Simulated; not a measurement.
# NaAlO3 (Pm-3m): relaxation of cell and atoms with PBEsol

Aim: the relaxation of cell and atoms of NaAlO3 with PBEsol.

Everything below comes from runs of the program. Logs are shortened: lines on timing, memory, paths and dates and some standing lists are left out, and cuts for length are marked.

**1. Starting point**

It takes space group Pm-3m (No. 221, cubic). The conventional cell has a = 3.754 Å, b = 3.754 Å, c = 3.754 Å, α = 90.00°, β = 90.00°, γ = 90.00°. Al (site symmetry m-3m) is surrounded by 6 O at 1.88 Å. Na (site symmetry m-3m) is surrounded by 12 O at 2.65 Å. O (site symmetry 4/mmm) is surrounded by 2 Al at 1.88 Å.

The cell comes from a database or a generator and needn't be the stable form of this composition.

**2. Relaxation of cell and atoms, PBEsol**

Contents of input.yaml:

```yaml
crystal:
  lattice:
    - [3.75438, 0.0, 0.0]
    - [0.0, 3.75438, 0.0]
    - [0.0, 0.0, 3.75438]
  atoms:
    - { symbol: Al, position: [0.5, 0.5, 0.5] }
    - { symbol: Na, position: [0.0, 0.0, 0.0] }
    - { symbol: O, position: [0.0, 0.5, 0.5] }
    - { symbol: O, position: [0.5, 0.0, 0.5] }
    - { symbol: O, position: [0.5, 0.5, 0.0] }
hamiltonian:
  xc: pbesol
  pseudopotentials: { kind: paw }
kpoints:
  mp_grid: { grid: [7, 7, 7] }
scf:
  occupations: { method: fermi_dirac, width: 0.05 }
output:
  forces: true
  stress: true
  eigenvalues: true
relax:
  f_tol: 0.01
  max_steps: 40
  cell: { stress_tol: 0.05 }
```

Potentials or basis: built-in PAW.

The run is started by

```console
> dft run input.yaml --threads 2 --pin off --max-ram 5632MiB --backend cpu --events-out ev --progress --plain --runs-dir out
```

The program printed:

```text
Warning: RAYON_NUM_THREADS=2 ignored (pool sized by the plan → 2); use --threads N
Engine: dft, aarch64-unknown-linux-gnu
Pseudopotentials: kind: paw
Pseudopotential: Al, paw, valence charge 3, recommended cutoff 420 eV (normal), Al.paw
Pseudopotential: Na, paw, valence charge 9, recommended cutoff 420 eV (normal), Na.paw
Pseudopotential: O, paw, valence charge 6, recommended cutoff 420 eV (normal), O.paw
Functional definition: PBEsol
  exchange = pbesol_x
  correlation = pbesol_c
Crystal: 5 atoms, lattice volume = 52.919 Å³
Basis set: ecut = 420 eV, 1021 PW (Γ), exchange–correlation on 54×54×54 points (8 copies of the dense FFT grid, shifted against one another)
Bands: 20, of which v1, the nominal top of the filled ones, is band 15 counted from 1 (14 counted from 0)
Symmetry: 48 space group operations
Space group: Pm-3m (ITA 221), of the structure as read, at distance tolerance 3.8e-5 Å
k-points: 20 of 343
Non-local potential: Al, projectors of the file, l = 0: 2, l = 1: 2, l = 2: 1
Non-local potential: Na, projectors of the file, l = 0: 3, l = 1: 2, l = 2: 1
Non-local potential: O, projectors of the file, l = 0: 2, l = 1: 2, l = 2: 1
PAW form: soft (Blöchl's): semilocal exchange-correlation on the pseudo side does not see the compensation charge
PAW frozen core: Al, regenerated for the run's functional, and the local potential with it (the file was generated under x = pbe(κ = 0.804, μ = 0.2195149727645171), c = pbe(β = 0.06672455060314922))
PAW frozen core: Na, regenerated for the run's functional, and the local potential with it (the file was generated under x = pbe(κ = 0.804, μ = 0.2195149727645171), c = pbe(β = 0.06672455060314922))
PAW frozen core: O, regenerated for the run's functional, and the local potential with it (the file was generated under x = pbe(κ = 0.804, μ = 0.2195149727645171), c = pbe(β = 0.06672455060314922))
PAW one-centre angular grid: Al, 110 points (default); XC on 64 Gauss nodes
PAW one-centre angular grid: Na, 110 points (default); XC on 64 Gauss nodes
PAW one-centre angular grid: O, 110 points (default); XC on 64 Gauss nodes
Initial density: superposition of atomic densities (neutral atoms: chi_scale 0, normalization atom), corrected by the library's trained network
Initial wavefunctions: pseudopotential atomic-orbital guess
Functional: x = pbesol(κ = 0.804, μ = 0.12345679012345678), c = pbesol(β = 0.046)
SCF iter   1: F=—  HF=-3683.818687 eV  |F-HF|=—  |Δ(HF+E_count)|=         —  Δρ=1.39e-2  dr2=6.86e-2  ethr=1.77e-3  ⟨swp⟩=5.8  Hψ=1992  notcnv=0
preconditioner: auto → Resta (q_TF=auto, 2.482 Å⁻¹)  ε∞=3.2  [insulator: Δε(μ)=0.196 eV  Ē_g=18.331 eV  σ=0.050 eV  W_gap=0.74  n_scr=18 (ndim 8)  ℏωp=27.0 eV  f_vac=0.000  D(μ)=2.16/eV (n_scr^D=18)  ε∞_Penn≈3.2]
SCF iter   2: F=—  HF=-3683.796796 eV  |F-HF|=—  |Δ(HF+E_count)|=   2.19e-2  Δρ=3.11e-3  dr2=4.26e-3  ethr=2.29e-4  ⟨swp⟩=2.6  Hψ=805  notcnv=0
SCF iter   3: F=—  HF=-3683.795655 eV  |F-HF|=—  |Δ(HF+E_count)|=   1.14e-3  Δρ=5.94e-4  dr2=1.20e-4  ethr=1.42e-5  ⟨swp⟩=2.0  Hψ=572  notcnv=0
SCF iter   4: F=—  HF=-3683.795662 eV  |F-HF|=—  |Δ(HF+E_count)|=   7.41e-6  Δρ=6.08e-5  dr2=2.51e-6  ethr=3.98e-7  ⟨swp⟩=2.0  Hψ=645  notcnv=0
SCF iter   5: F=—  HF=-3683.796174 eV  |F-HF|=—  |Δ(HF+E_count)|=   5.12e-4  Δρ=1.57e-5  dr2=1.54e-7  ethr=8.36e-9  ⟨swp⟩=2.0  Hψ=622  notcnv=0
SCF iter   6: F=-3683.796174 eV  HF=-3683.796174 eV  |F-HF|=9.57e-9  |Δ(HF+E_count)|=   1.33e-8  Δρ=6.29e-6  dr2=9.97e-9  ethr=3.33e-10  ⟨swp⟩=5.0  Hψ=1520  notcnv=0
SCF 1 converged in 6 iterations: F = -3683.796174 eV  dr2 = 9.97e-9
relax step   1: F+E_penalty+E_count = -3683.79617407 eV  Δ(F+E_penalty+E_count) = +0.000e0 eV  max|allowed force component| = 1.028e-28 eV/Å  Δτ_max = 0.0000 Å  P = -5.249 GPa  Ω = 52.919 Å³  (6 SCF iters, dr2 threshold 1.00e-7 eV, accepted)
Crystal: 5 atoms, lattice volume = 51.958 Å³
Initial density: handed on by an earlier stage of this run
Initial wavefunctions: those handed on with the density
iter 1 solved again at ethr=4.25e-6 eV; its pass at ethr=3.10e-3 eV (dr2=1.28e-3 eV) is discarded
SCF iter   1: F=—  HF=-3683.825413 eV  |F-HF|=—  |Δ(HF+E_count)|=         —  Δρ=2.03e-3  dr2=1.33e-3  ethr=4.25e-6  ⟨swp⟩=1.6  Hψ=2172  notcnv=0
preconditioner: auto → Resta (q_TF=auto, 2.490 Å⁻¹)  ε∞=3.2  [insulator: Δε(μ)=0.203 eV  Ē_g=18.564 eV  σ=0.050 eV  W_gap=0.76  n_scr=18 (ndim 8)  ℏωp=27.3 eV  f_vac=0.000  D(μ)=2.09/eV (n_scr^D=18)  ε∞_Penn≈3.2]
SCF iter   2: F=—  HF=-3683.824913 eV  |F-HF|=—  |Δ(HF+E_count)|=   5.00e-4  Δρ=8.43e-4  dr2=2.49e-4  ethr=4.25e-6  ⟨swp⟩=2.0  Hψ=682  notcnv=0
SCF iter   3: F=—  HF=-3683.825299 eV  |F-HF|=—  |Δ(HF+E_count)|=   3.86e-4  Δρ=1.63e-4  dr2=1.45e-5  ethr=8.30e-7  ⟨swp⟩=2.5  Hψ=654  notcnv=0
SCF iter   4: F=—  HF=-3683.825299 eV  |F-HF|=—  |Δ(HF+E_count)|=   3.58e-7  Δρ=4.08e-5  dr2=7.95e-7  ethr=4.84e-8  ⟨swp⟩=2.0  Hψ=680  notcnv=0
iter 5 did not close the SCF: its close was put off for the readings that it lacked (scf_convergence_deferred on its scf_iter line)
SCF iter   5: F=-3683.825299 eV  HF=-3683.825299 eV  |F-HF|=1.08e-8  |Δ(HF+E_count)|=   3.46e-7  Δρ=8.35e-6  dr2=2.67e-8  ethr=2.65e-9  ⟨swp⟩=2.9  Hψ=747  notcnv=0
SCF iter   6: F=-3683.825299 eV  HF=-3683.825299 eV  |F-HF|=3.20e-9  |Δ(HF+E_count)|=   3.50e-9  Δρ=2.68e-6  dr2=5.25e-9  ethr=8.90e-11  ⟨swp⟩=1.8  Hψ=1179  notcnv=0
SCF 2 converged in 6 iterations: F = -3683.825299 eV  dr2 = 5.25e-9
relax step   2: F+E_penalty+E_count = -3683.82529907 eV  Δ(F+E_penalty+E_count) = -2.913e-2 eV  max|allowed force component| = 5.667e-30 eV/Å  Δτ_max = 0.0000 Å  P = -2.879 GPa  Ω = 51.958 Å³  energy of the carried Pulay correction = +4.648e-3 eV  (6 SCF iters, dr2 threshold 5.00e-7 eV, accepted)
[... 39 lines left out ...]
Crystal: 5 atoms, lattice volume = 50.789 Å³
iter 1 solved again at ethr=6.94e-8 eV; its pass at ethr=3.10e-3 eV (dr2=2.08e-5 eV) is discarded
SCF iter   1: F=—  HF=-3683.832779 eV  |F-HF|=—  |Δ(HF+E_count)|=         —  Δρ=2.35e-4  dr2=1.81e-5  ethr=6.94e-8  ⟨swp⟩=2.2  Hψ=1982  notcnv=0
preconditioner: auto → Resta (q_TF=auto, 2.499 Å⁻¹)  ε∞=3.2  [insulator: Δε(μ)=0.198 eV  Ē_g=18.761 eV  σ=0.050 eV  W_gap=0.74  n_scr=18 (ndim 8)  ℏωp=27.6 eV  f_vac=0.000  D(μ)=2.02/eV (n_scr^D=18)  ε∞_Penn≈3.2]
SCF iter   2: F=—  HF=-3683.832924 eV  |F-HF|=—  |Δ(HF+E_count)|=   1.45e-4  Δρ=1.01e-4  dr2=3.49e-6  ethr=6.04e-8  ⟨swp⟩=2.0  Hψ=626  notcnv=0
iter 3 did not close the SCF: its close was put off for the readings that it lacked (scf_convergence_deferred on its scf_iter line)
SCF iter   3: F=-3683.832922 eV  HF=-3683.832922 eV  |F-HF|=9.33e-9  |Δ(HF+E_count)|=   1.36e-6  Δρ=1.83e-5  dr2=1.50e-7  ethr=1.16e-8  ⟨swp⟩=2.4  Hψ=654  notcnv=0
iter 4 did not close the SCF: its close was put off for the readings that it lacked (scf_convergence_deferred on its scf_iter line)
SCF iter   4: F=-3683.832922 eV  HF=-3683.832922 eV  |F-HF|=4.19e-9  |Δ(HF+E_count)|=   1.05e-8  Δρ=5.54e-6  dr2=1.42e-8  ethr=5.01e-10  ⟨swp⟩=3.0  Hψ=733  notcnv=0
iter 5 did not close the SCF: its close was put off for the readings that it lacked (scf_convergence_deferred on its scf_iter line)
SCF iter   5: F=-3683.832922 eV  HF=-3683.832922 eV  |F-HF|=1.38e-10  |Δ(HF+E_count)|=  4.17e-10  Δρ=1.86e-6  dr2=1.60e-9  ethr=4.74e-11  ⟨swp⟩=2.2  Hψ=669  notcnv=0
SCF iter   6: F=-3683.832922 eV  HF=-3683.832922 eV  |F-HF|=5.18e-11  |Δ(HF+E_count)|=  1.66e-10  Δρ=3.75e-7  dr2=1.23e-10  ethr=5.32e-12  ⟨swp⟩=1.0  Hψ=1190  notcnv=0
SCF 6 converged in 6 iterations: F = -3683.832922 eV  dr2 = 1.23e-10
relax step   6: F+E_penalty+E_count = -3683.83292235 eV  Δ(F+E_penalty+E_count) = -6.116e-4 eV  max|allowed force component| = 4.168e-30 eV/Å  Δτ_max = 0.0000 Å  P = -0.002 GPa  Ω = 50.789 Å³  energy of the carried Pulay correction = +5.153e-4 eV  (6 SCF iters, dr2 threshold 2.17e-7 eV, accepted)
iter 1 solved again at ethr=2.11e-8 eV; its pass at ethr=3.10e-3 eV (dr2=6.34e-6 eV) is discarded
SCF iter   1: F=—  HF=-3683.832274 eV  |F-HF|=—  |Δ(HF+E_count)|=         —  Δρ=3.02e-5  dr2=2.14e-7  ethr=2.11e-8  ⟨swp⟩=3.2  Hψ=3043  notcnv=0
preconditioner: auto → Resta (q_TF=auto, 2.499 Å⁻¹)  ε∞=3.2  [insulator: Δε(μ)=0.197 eV  Ē_g=18.760 eV  σ=0.050 eV  W_gap=0.74  n_scr=18 (ndim 8)  ℏωp=27.6 eV  f_vac=0.000  D(μ)=2.03/eV (n_scr^D=18)  ε∞_Penn≈3.2]
SCF iter   2: F=—  HF=-3683.832428 eV  |F-HF|=—  |Δ(HF+E_count)|=   1.54e-4  Δρ=1.47e-5  dr2=5.44e-8  ethr=7.13e-10  ⟨swp⟩=2.9  Hψ=749  notcnv=0
SCF iter   3: F=—  HF=-3683.832428 eV  |F-HF|=—  |Δ(HF+E_count)|=   3.20e-9  Δρ=9.36e-6  dr2=1.91e-8  ethr=1.81e-10  ⟨swp⟩=1.0  Hψ=400  notcnv=0
SCF iter   4: F=—  HF=-3683.832428 eV  |F-HF|=—  |Δ(HF+E_count)|=   1.97e-9  Δρ=8.78e-7  dr2=1.54e-10  ethr=6.36e-11  ⟨swp⟩=2.3  Hψ=575  notcnv=0
iter 5 did not close the SCF: its close was put off for the readings that it lacked (scf_convergence_deferred on its scf_iter line)
SCF iter   5: F=-3683.832428 eV  HF=-3683.832428 eV  |F-HF|=4.55e-13  |Δ(HF+E_count)|=  7.28e-12  Δρ=2.62e-7  dr2=1.29e-11  ethr=1.00e-12  ⟨swp⟩=2.5  Hψ=616  notcnv=0
SCF iter   6: F=-3683.832428 eV  HF=-3683.832428 eV  |F-HF|=0.00e0  |Δ(HF+E_count)|=  3.64e-12  Δρ=5.78e-8  dr2=7.65e-13  ethr=1.00e-12  ⟨swp⟩=2.3  Hψ=1192  notcnv=0
SCF 7 converged in 6 iterations: F = -3683.832428 eV  dr2 = 7.65e-13
relax step   7: F+E_penalty+E_count = -3683.83242843 eV  Δ(F+E_penalty+E_count) = +4.939e-4 eV  max|allowed force component| = 3.668e-30 eV/Å  Δτ_max = 0.0000 Å  P = -0.012 GPa  Ω = 50.789 Å³  stress off target by 1.17e-2 GPa  SCF on the basis re-selected at this cell (its energy is not comparable with the rows above)  (6 SCF iters)
basis re-selected at this cell: Δ(F+E_penalty+E_count) = +4.939e-4 eV, ΔP = -0.010 GPa vs the last step (what re-selecting the basis moved, of the pressure what is left beyond the Pulay correction that the steps carried, after the strain that the cell walked since its last selection, with what the two solves' SCF thresholds leave and, on support functions, any second-order correction that the steps lacked; it is no measure of the basis error at this ecutwfc). This SCF's stress stands 1.17e-2 GPa from its target on what of the cell is left free (relax.cell.stress_tol is 5.00e-2 GPa) and its largest allowed force component is 3.67e-30 eV/Å (relax.f_tol is 1.00e-2 eV/Å): within both
SCF converged after 6 iterations
Free energy (F): -3683.832428 eV
Harris-Foulkes:  -3683.832428 eV  (|F-HF|=0.00e0)
Internal energy: -3683.811360 eV  (E = F + TS)
E sigma→0 (E₀):  -3683.821894 eV
Entropy (-TS):   -0.021069 eV (-4.214 meV/atom)
Fermi energy:    4.657720 eV
--- Per-component energies (eV) ---
  E_band       = -215.510617
  E_kinetic    = 670.647148
  E_local      = -2064.642941  (includes V_loc(G=0)·N_el)
  E_nonlocal   = 271.523516
  E_hartree    = 707.435938
  E_xc         = -296.464700
  E_vxc        = -359.359179  (∫ρ·V_xc dr)
  E_paw        = -1164.409679  (= ΣΔE_a)
  E_vpaw       = -148.558379  (= ΣTr[D̂ρ^β])
  E_aug_tail   = 0.007339  (compensation charges beyond the density's cutoff)
  E_ewald      = -1808.087677
  E_core_change = 0.179697  (= ΣΔE_core)
  E_smearing   = -0.021069  (= −TS)
  E_closure    = 0.000000  (closes the sum)
  Σ components = -3683.832428   (vs F -3683.832428, Δ=0.00e0)
--- Forces (eV/Å), atoms counted from 1 ---
  atom   1  Al     0.00000000     0.00000000     0.00000000
  atom   2  Na    -0.00000000     0.00000000     0.00000000
  atom   3  O      0.00000000    -0.00000000     0.00000000
  atom   4  O      0.00000000     0.00000000    -0.00000000
  atom   5  O     -0.00000000     0.00000000     0.00000000
  max |Σ_I F_I| component: 2.70e-30 eV/Å
--- Stress (GPa, compression-positive) ---
       -0.011662       0.000000       0.000000
        0.000000      -0.011662      -0.000000
        0.000000      -0.000000      -0.011662
  P = ⅓ Tr σ = -0.0117 GPa (-0.117 kbar)
--- Band table (eV; the first three rows and the last of 20) ---
  k-point 0: bands = ["-43.8009", "-15.8893", "-15.8893", "-15.8893", "-13.4916", "-10.9882", "-10.9882", "0.1808", "0.1808", "0.1808", "4.1710", "4.1710", "4.1710", "4.5834", "4.5834", "4.5834", "11.4746", "14.2489", "17.3968", "17.3968"]
  k-point 1: bands = ["-43.8008", "-15.9061", "-15.8885", "-15.8885", "-13.3829", "-11.1022", "-10.9806", "0.2640", "0.2640", "0.2858", "4.0612", "4.0612", "4.0777", "4.2122", "4.5137", "4.5137", "11.8949", "14.6191", "17.2474", "17.7552"]
  k-point 2: bands = ["-43.8004", "-15.9420", "-15.8866", "-15.8866", "-13.0905", "-11.4089", "-10.9634", "0.4756", "0.4756", "0.6054", "3.3667", "3.7072", "3.7072", "3.8731", "4.4461", "4.4461", "12.9221", "15.5038", "16.7600", "18.6335"]
  k-point 19: bands = ["-43.7984", "-15.9143", "-15.9112", "-15.9112", "-11.8037", "-11.6673", "-11.6673", "-2.2679", "1.2375", "1.2958", "1.2958", "3.2798", "3.2798", "5.2742", "5.2742", "5.3323", "14.3595", "16.4651", "16.9114", "16.9114"]
--- Relaxed structure (5 steps of the walk, 5 accepted, 2 SCFs on fresh bases) ---
  F+E_penalty+E_count = -3683.83242843 eV   max|allowed force component| = 3.668e-30 eV/Å   (the final SCF, on the basis selected at the relaxed cell)
  cell:  # Å, volume = 50.7893 Å³
    - [3.7033158826860375, -5.617295671129438e-35, -8.82717891177483e-35]
    - [2.0061770254033704e-34, 3.7033158826860375, -3.209883240645393e-35]
    - [2.9691419975969887e-34, -3.209883240645393e-35, 3.7033158826860375]
  atoms:
    - { symbol: Al, position: [0.5, 0.5, 0.5] }
    - { symbol: Na, position: [-6.839762071326174e-35, -1.36795241425603e-35, -7.181750174840932e-35] }
    - { symbol: O, position: [-2.7359048285114296e-34, 0.5, 0.5] }
    - { symbol: O, position: [0.5, -4.787833449895565e-35, 0.5] }
    - { symbol: O, position: [0.5, 0.5, 1.3679524142544535e-35] }
```

Run time: 6.8 s. Hardware: 2 threads of Arm Neoverse V1, shared host; peak memory 0.31 GiB.

What came out:

| Item | Value |
| --- | --- |
| Free energy | -3683.8324 eV |
| Relaxed volume | 10.16 Å³/atom |
| Relaxed cell | a = 3.703 Å, b = 3.703 Å, c = 3.703 Å, α = 90.00°, β = 90.00°, γ = 90.00° |
| Space group after relaxing (to 0.05 Å) | Pm-3m (No. 221) |
| Energy gained by relaxing | 7.3 meV/atom |
| Ionic steps | 7 |
| Pressure after relaxing | 0.0 GPa |
| Band gap on the k mesh | none (metal or under the smearing width) |

The path:
```
step  energy change (eV)  largest force (eV/Å)  volume (Å³)
   1              0.0000                0.0000        52.92
   2             -0.0291                0.0000        51.96
   3             -0.0444                0.0000        50.84
   4             -0.0441                0.0000        50.89
   5             -0.0361                0.0000        50.89
   6             -0.0367                0.0000        50.79
   7             -0.0363                0.0000        50.79
```

Final structure:
```yaml
crystal:
  lattice:
    - [3.70332, 0.00000, 0.00000]
    - [0.00000, 3.70332, 0.00000]
    - [0.00000, 0.00000, 3.70332]
  atoms:
    - { symbol: Al, position: [0.50000, 0.50000, 0.50000] }
    - { symbol: Na, position: [0.00000, 0.00000, 0.00000] }
    - { symbol: O, position: [0.00000, 0.50000, 0.50000] }
    - { symbol: O, position: [0.50000, 0.00000, 0.50000] }
    - { symbol: O, position: [0.50000, 0.50000, 0.00000] }
```

Caveat: the plane-wave basis is chosen anew once the cell has moved, so the energies of steps on either side of that aren't comparable; the pressure holds a Pulay correction of +0.8 GPa for the finite cutoff; the PAW data sets come from PBE, with cores solved anew for the run's functional, which leaves a small shift of forces and pressure.
